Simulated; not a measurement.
# C₃H₈BF: a spread of methods and bases

Aim: run C₃H₈BF under a spread of inputs, and see what each costs and gives.

The runs use an electronic-structure code, Gaussian basis; the settings change from run to run.

### 1 The molecule

The structure was relaxed beforehand with PBE0-D4 in a triple-zeta def2 set.

SMILES `BCC(C)F`, 13 atoms, charge 0, spin multiplicity 1.

Atoms are counted from 1 here; the program's logs count them from 0.

Bond lengths: B1–C2 1.550 Å, B1–H6 1.196 Å, B1–H7 1.199 Å, C2–C3 1.509 Å, C2–H8 1.097 Å, C2–H9 1.106 Å, C3–C4 1.508 Å, C3–F5 1.397 Å, C3–H10 1.096 Å, C4–H11 1.091 Å, C4–H12 1.093 Å, C4–H13 1.093 Å. Angles: C2–B1–H6 120.0°, C2–B1–H7 121.4°, H6–B1–H7 118.5°, B1–C2–C3 117.4°, B1–C2–H8 112.4°, B1–C2–H9 102.2°, C3–C2–H8 110.7°, C3–C2–H9 108.9°, H8–C2–H9 104.0°, C2–C3–C4 113.3°, C2–C3–F5 109.1°, C2–C3–H10 109.8°, C4–C3–F5 108.1°, C4–C3–H10 110.2°, F5–C3–H10 106.0°, C3–C4–H11 110.6°, C3–C4–H12 110.2°, C3–C4–H13 110.4° and more.

### 2 wB97/STO-3G

Options: multiplicity 3, coordinates scaled by 1.12, the search for lower states set to full.

The input, in.yaml:

```yaml
crystal:
  periodic: [false, false, false]
  atoms:
    - {symbol: B, position_ang: [-1.607867, 1.265355, 0.280485]}
    - {symbol: C, position_ang: [-0.204720, 0.519540, 0.978274]}
    - {symbol: C, position_ang: [0.994644, -0.022973, -0.081356]}
    - {symbol: C, position_ang: [0.534867, -1.381820, -0.973109]}
    - {symbol: F, position_ang: [2.275454, -0.390683, 0.739300]}
    - {symbol: H, position_ang: [-2.692161, 1.488501, 1.035471]}
    - {symbol: H, position_ang: [-1.615089, 1.689104, -0.994129]}
    - {symbol: H, position_ang: [-0.495292, -0.355424, 1.789617]}
    - {symbol: H, position_ang: [0.258884, 1.433391, 1.674887]}
    - {symbol: H, position_ang: [1.325476, 0.886563, -0.836563]}
    - {symbol: H, position_ang: [1.454317, -1.763480, -1.681545]}
    - {symbol: H, position_ang: [-0.419283, -1.112568, -1.691028]}
    - {symbol: H, position_ang: [0.213619, -2.294481, -0.223615]}
basis:
  gaussian: {orbitals: STO-3G}
magnetization: {spin_polarized: true, initial_magnetization: 2}
hamiltonian: {xc: {name: wB97}}
scf: {lower_state_search: full}
```

Started as:

```console
$ dft run in.yaml --threads 4 --pin off --events-out ev --progress --plain --max-ram 10444MiB
```

The program printed, cut to the lines that bear on the results:

```text
Functional definition: wB97
  name "wB97"
  cite "Chai & Head-Gordon, J. Chem. Phys. 128, 084106 (2008) doi:10.1063/1.2834918"
  cite "Becke, J. Chem. Phys. 107, 8554 (1997) doi:10.1063/1.475007"
[...]
  # The coefficients of nought are those of the uniform gas.
[...]
      + integral(e_c_pw_opposite_spin*poly(b97_u_opposite, 1, cos1, cos2, cos3, cos4))
462 factors; integrals over basis functions are off by at most 7.1e-5 eV
218 factors; integrals over basis functions are off by at most 8.0e-6 eV
[...]
mean field -6537.95414998 eV, -240.2653834272 hartree, gradient 1.5e-5 eV, S^2 2.006305; 7 other end points of the search recorded, 0 dependent functions left out
reference -6537.95414320 eV, -240.2653831781 hartree; 21, 19 occupied and 12, 14 virtual orbitals, 462 factors
Total energy: -6537.95414320 eV, -240.2653831781 hartree
```

It took 9 s on 4 threads of Arm Neoverse V1, shared host.

⟨S²⟩ 2.006.

### 3 wB97X/def2-TZVPP

This run has atoms shaken by 0.15 Å, high accuracy.

The input, in.yaml:

```yaml
crystal:
  periodic: [false, false, false]
  atoms:
    - {symbol: B, position_ang: [-1.258057, 1.055897, 0.033843]}
    - {symbol: C, position_ang: [-0.243848, 0.373736, 0.986385]}
    - {symbol: C, position_ang: [0.859517, 0.050984, -0.248469]}
    - {symbol: C, position_ang: [0.514217, -1.397499, -1.013746]}
    - {symbol: F, position_ang: [2.026301, -0.152754, 0.850255]}
    - {symbol: H, position_ang: [-2.852350, 1.423020, 1.041145]}
    - {symbol: H, position_ang: [-1.435930, 1.373957, -0.937850]}
    - {symbol: H, position_ang: [-0.458329, -0.339462, 1.627381]}
    - {symbol: H, position_ang: [0.086257, 1.253761, 1.835821]}
    - {symbol: H, position_ang: [1.165866, 0.739041, -0.700581]}
    - {symbol: H, position_ang: [1.527536, -1.578248, -1.618341]}
    - {symbol: H, position_ang: [-0.377524, -1.184750, -1.527285]}
    - {symbol: H, position_ang: [0.152572, -1.842761, -0.118851]}
basis:
  gaussian: {orbitals: def2-TZVPP}
hamiltonian: {xc: {name: wB97X}}
accuracy: high
output: {forces: true}
```

Launched as before.

The program printed, cut to the lines that bear on the results:

```text
Functional definition: wB97X
  name "wB97X"
  cite "Chai & Head-Gordon, J. Chem. Phys. 128, 084106 (2008) doi:10.1063/1.2834918"
  cite "Becke, J. Chem. Phys. 107, 8554 (1997) doi:10.1063/1.475007"
[...]
  # The coefficients of nought are those of the uniform gas.
[...]
      + exact_x_lr(omega)
[...]
      + integral(e_c_pw_opposite_spin*poly(b97_u_opposite, 1, cos1, cos2, cos3, cos4))
4783 factors; integrals over basis functions are off by at most 1.1e-8 eV
532 factors; integrals over basis functions are off by at most 2.6e-9 eV
[...]
mean field -6628.11300766 eV, -243.5786603351 hartree, gradient 4.6e-8 eV, S^2 0.000000; 0 other end points of the search recorded, 0 dependent functions left out
[...]
reference -6628.11300386 eV, -243.5786601955 hartree; 20, 20 occupied and 247, 247 virtual orbitals, 4783 factors
Total energy: -6628.11300386 eV, -243.5786601955 hartree
[...]
Atom 3 at     0.514217    -1.397499    -1.013746 Å, force     3.717599     4.604788     1.369969 eV/Å
Atom 4 at     2.026301    -0.152754     0.850255 Å, force    -0.920873    -0.309033    -2.896230 eV/Å
Atom 5 at    -2.852350     1.423020     1.041145 Å, force     2.641830    -0.504750    -1.876852 eV/Å
Atom 6 at    -1.435930     1.373957    -0.937850 Å, force    -0.220241     1.574489    -5.188963 eV/Å
Atom 7 at    -0.458329    -0.339462     1.627381 Å, force    -1.220959    -4.103115     2.368577 eV/Å
Atom 8 at     0.086257     1.253761     1.835821 Å, force    -0.430160    -1.974210    -2.923773 eV/Å
Atom 9 at     1.165866     0.739041    -0.700581 Å, force     4.426908    10.646693    -7.124256 eV/Å
Atom 10 at     1.527536    -1.578248    -1.618341 Å, force    -2.800025    -0.570985     1.488039 eV/Å
Atom 11 at    -0.377524    -1.184750    -1.527285 Å, force    -0.825433     0.137054    -1.669856 eV/Å
Atom 12 at     0.152572    -1.842761    -0.118851 Å, force     0.730174    -1.995042     0.364458 eV/Å
Dipole moment:     0.113187    -0.130748    -0.517136 e Å
```

Run time: 44 s. Hardware: 4 threads of Arm Neoverse V1, shared host; peak memory 2.6 GiB.

Largest force 18.576 eV/Å, dipole 2.62 D.

### 4 SVWN5/6-31G*

Options: atoms shaken by 0.15 Å.

The input, in.yaml:

```yaml
crystal:
  periodic: [false, false, false]
  atoms:
    - {symbol: B, position_ang: [-1.283321, 0.973977, 0.132970]}
    - {symbol: C, position_ang: [0.085325, 0.532843, 0.808284]}
    - {symbol: C, position_ang: [0.890319, 0.152967, -0.128923]}
    - {symbol: C, position_ang: [0.643995, -0.951728, -0.827197]}
    - {symbol: F, position_ang: [2.271984, -0.450093, 0.941159]}
    - {symbol: H, position_ang: [-2.068285, 1.394521, 1.120303]}
    - {symbol: H, position_ang: [-1.427135, 1.871654, -0.959238]}
    - {symbol: H, position_ang: [-0.470731, -0.582800, 1.665530]}
    - {symbol: H, position_ang: [0.382973, 1.147317, 1.623745]}
    - {symbol: H, position_ang: [1.436932, 0.920580, -0.625365]}
    - {symbol: H, position_ang: [1.239624, -1.538782, -1.498370]}
    - {symbol: H, position_ang: [-0.051789, -1.018248, -1.432265]}
    - {symbol: H, position_ang: [0.183606, -1.990816, -0.252773]}
basis:
  gaussian: {orbitals: "6-31G*"}
hamiltonian: {xc: {name: SVWN5}}
output: {forces: true}
```

The command is unchanged.

The program printed, cut to the lines that bear on the results:

```text
Functional definition: SVWN5
  name "SVWN5"
  cite "Dirac, Proc. Camb. Phil. Soc. 26, 376 (1930) doi:10.1017/S0305004100016108"
  cite "Slater, Phys. Rev. 81, 385 (1951) doi:10.1103/PhysRev.81.385"
  cite "Vosko, Wilk & Nusair, Can. J. Phys. 58, 1200 (1980) doi:10.1139/p80-159"
[...]
1126 factors; their error is unknown
[...]
mean field -6571.01328434 eV, -241.4802842067 hartree, gradient 3.1e-5 eV, S^2 0.000000; 0 other end points of the search recorded, 0 dependent functions left out
[...]
reference -6571.01330803 eV, -241.4802850773 hartree; 20, 20 occupied and 71, 71 virtual orbitals, 1126 factors
Total energy: -6571.01330803 eV, -241.4802850773 hartree
Atom 0 at    -1.283321     0.973977     0.132970 Å, force    -0.515294     4.736927     1.702850 eV/Å
Atom 1 at     0.085325     0.532843     0.808284 Å, force    -8.472204    -1.384127     5.593884 eV/Å
[...]
Atom 3 at     0.643995    -0.951728    -0.827197 Å, force     3.058629    -9.221713     3.220657 eV/Å
Atom 4 at     2.271984    -0.450093     0.941159 Å, force    -2.029476     1.107084    -1.965782 eV/Å
Atom 5 at    -2.068285     1.394521     1.120303 Å, force     0.510188    -1.121319    -1.674202 eV/Å
Atom 6 at    -1.427135     1.871654    -0.959238 Å, force     0.268584    -2.679257     1.502040 eV/Å
Atom 7 at    -0.470731    -0.582800     1.665530 Å, force     1.541002     2.525601    -2.441822 eV/Å
Atom 8 at     0.382973     1.147317     1.623745 Å, force     0.348642     1.138007     0.831939 eV/Å
Atom 9 at     1.436932     0.920580    -0.625365 Å, force     0.731127     1.124516    -0.679343 eV/Å
Atom 10 at     1.239624    -1.538782    -1.498370 Å, force     2.520407     0.410707    -0.271068 eV/Å
Atom 11 at    -0.051789    -1.018248    -1.432265 Å, force    -8.339058     1.181915    -6.422291 eV/Å
Atom 12 at     0.183606    -1.990816    -0.252773 Å, force     1.294676     2.794989    -0.081180 eV/Å
Dipole moment:    -0.498347     0.015284    -0.380025 e Å
```

Run time: 0.65 s. Hardware: 4 threads of Arm Neoverse V1, shared host.

Largest force 10.592 eV/Å, dipole 3.01 D.

### 5 HSE06/def2-mTZVP

Options: coordinates scaled by 1.05, D3(BJ) dispersion.

The input, in.yaml:

```yaml
crystal:
  periodic: [false, false, false]
  atoms:
    - {symbol: B, position_ang: [-1.507375, 1.186271, 0.262955]}
    - {symbol: C, position_ang: [-0.191925, 0.487069, 0.917131]}
    - {symbol: C, position_ang: [0.932479, -0.021537, -0.076272]}
    - {symbol: C, position_ang: [0.501438, -1.295456, -0.912289]}
    - {symbol: F, position_ang: [2.133238, -0.366265, 0.693094]}
    - {symbol: H, position_ang: [-2.523901, 1.395470, 0.970754]}
    - {symbol: H, position_ang: [-1.514146, 1.583535, -0.931996]}
    - {symbol: H, position_ang: [-0.464337, -0.333210, 1.677766]}
    - {symbol: H, position_ang: [0.242704, 1.343804, 1.570207]}
    - {symbol: H, position_ang: [1.242633, 0.831152, -0.784278]}
    - {symbol: H, position_ang: [1.363422, -1.653263, -1.576449]}
    - {symbol: H, position_ang: [-0.393077, -1.043033, -1.585339]}
    - {symbol: H, position_ang: [0.200268, -2.151076, -0.209639]}
basis:
  gaussian: {orbitals: def2-mTZVP}
hamiltonian: {xc: {name: HSE06}, dispersion: d3bj}
output: {forces: true}
```

Same command.

The program printed, cut to the lines that bear on the results:

```text
Functional definition: HSE06
  name "HSE06"
  cite "Heyd, Scuseria & Ernzerhof, J. Chem. Phys. 118, 8207 (2003) doi:10.1063/1.1564060"
  cite "Krukau, Vydrov, Izmaylov & Scuseria, J. Chem. Phys. 125, 224106 (2006) doi:10.1063/1.2404663"
  cite "Heyd & Scuseria, J. Chem. Phys. 120, 7274 (2004) doi:10.1063/1.1668634"
  cite "Ernzerhof & Perdew, J. Chem. Phys. 109, 3313 (1998) doi:10.1063/1.476928"
  cite "Perdew, Burke & Ernzerhof, Phys. Rev. Lett. 77, 3865 (1996) doi:10.1103/PhysRevLett.77.3865"
  parent pbe
[...]
  # The whole range is PBE's own exchange, as in plane waves. The composition of these papers is wPBEh.
[...]
1143 factors; integrals over basis functions are off by at most 9.6e-4 eV
142 factors; integrals over basis functions are off by at most 3.0e-7 eV
[...]
Atom 3 at     0.501438    -1.295456    -0.912289 Å, force     0.114922     0.122867     0.224440 eV/Å
Atom 4 at     2.133238    -0.366265     0.693094 Å, force    -1.757134     0.470486    -1.080661 eV/Å
Atom 5 at    -2.523901     1.395470     0.970754 Å, force     1.068388    -0.228251    -0.696525 eV/Å
Atom 6 at    -1.514146     1.583535    -0.931996 Å, force     0.022666    -0.410251     1.213765 eV/Å
Atom 7 at    -0.464337    -0.333210     1.677766 Å, force     0.399504     1.105603    -1.090271 eV/Å
Atom 8 at     0.242704     1.343804     1.570207 Å, force    -0.468707    -1.166396    -0.874179 eV/Å
Atom 9 at     1.242633     0.831152    -0.784278 Å, force    -0.370811    -1.253250     1.070339 eV/Å
Atom 10 at     1.363422    -1.653263    -1.576449 Å, force    -1.195765     0.541337     0.968379 eV/Å
Atom 11 at    -0.393077    -1.043033    -1.585339 Å, force     1.252901    -0.287275     0.966267 eV/Å
Atom 12 at     0.200268    -2.151076    -0.209639 Å, force     0.437845     1.232129    -0.974521 eV/Å
Dipole moment:    -0.317654     0.055702    -0.156403 e Å
```

Wall time 1.9 s (4 threads of Arm Neoverse V1, shared host); peak memory 0.25 GiB.

Largest force 2.116 eV/Å, dipole 1.72 D.

(Part 1 of 2 ends here.)
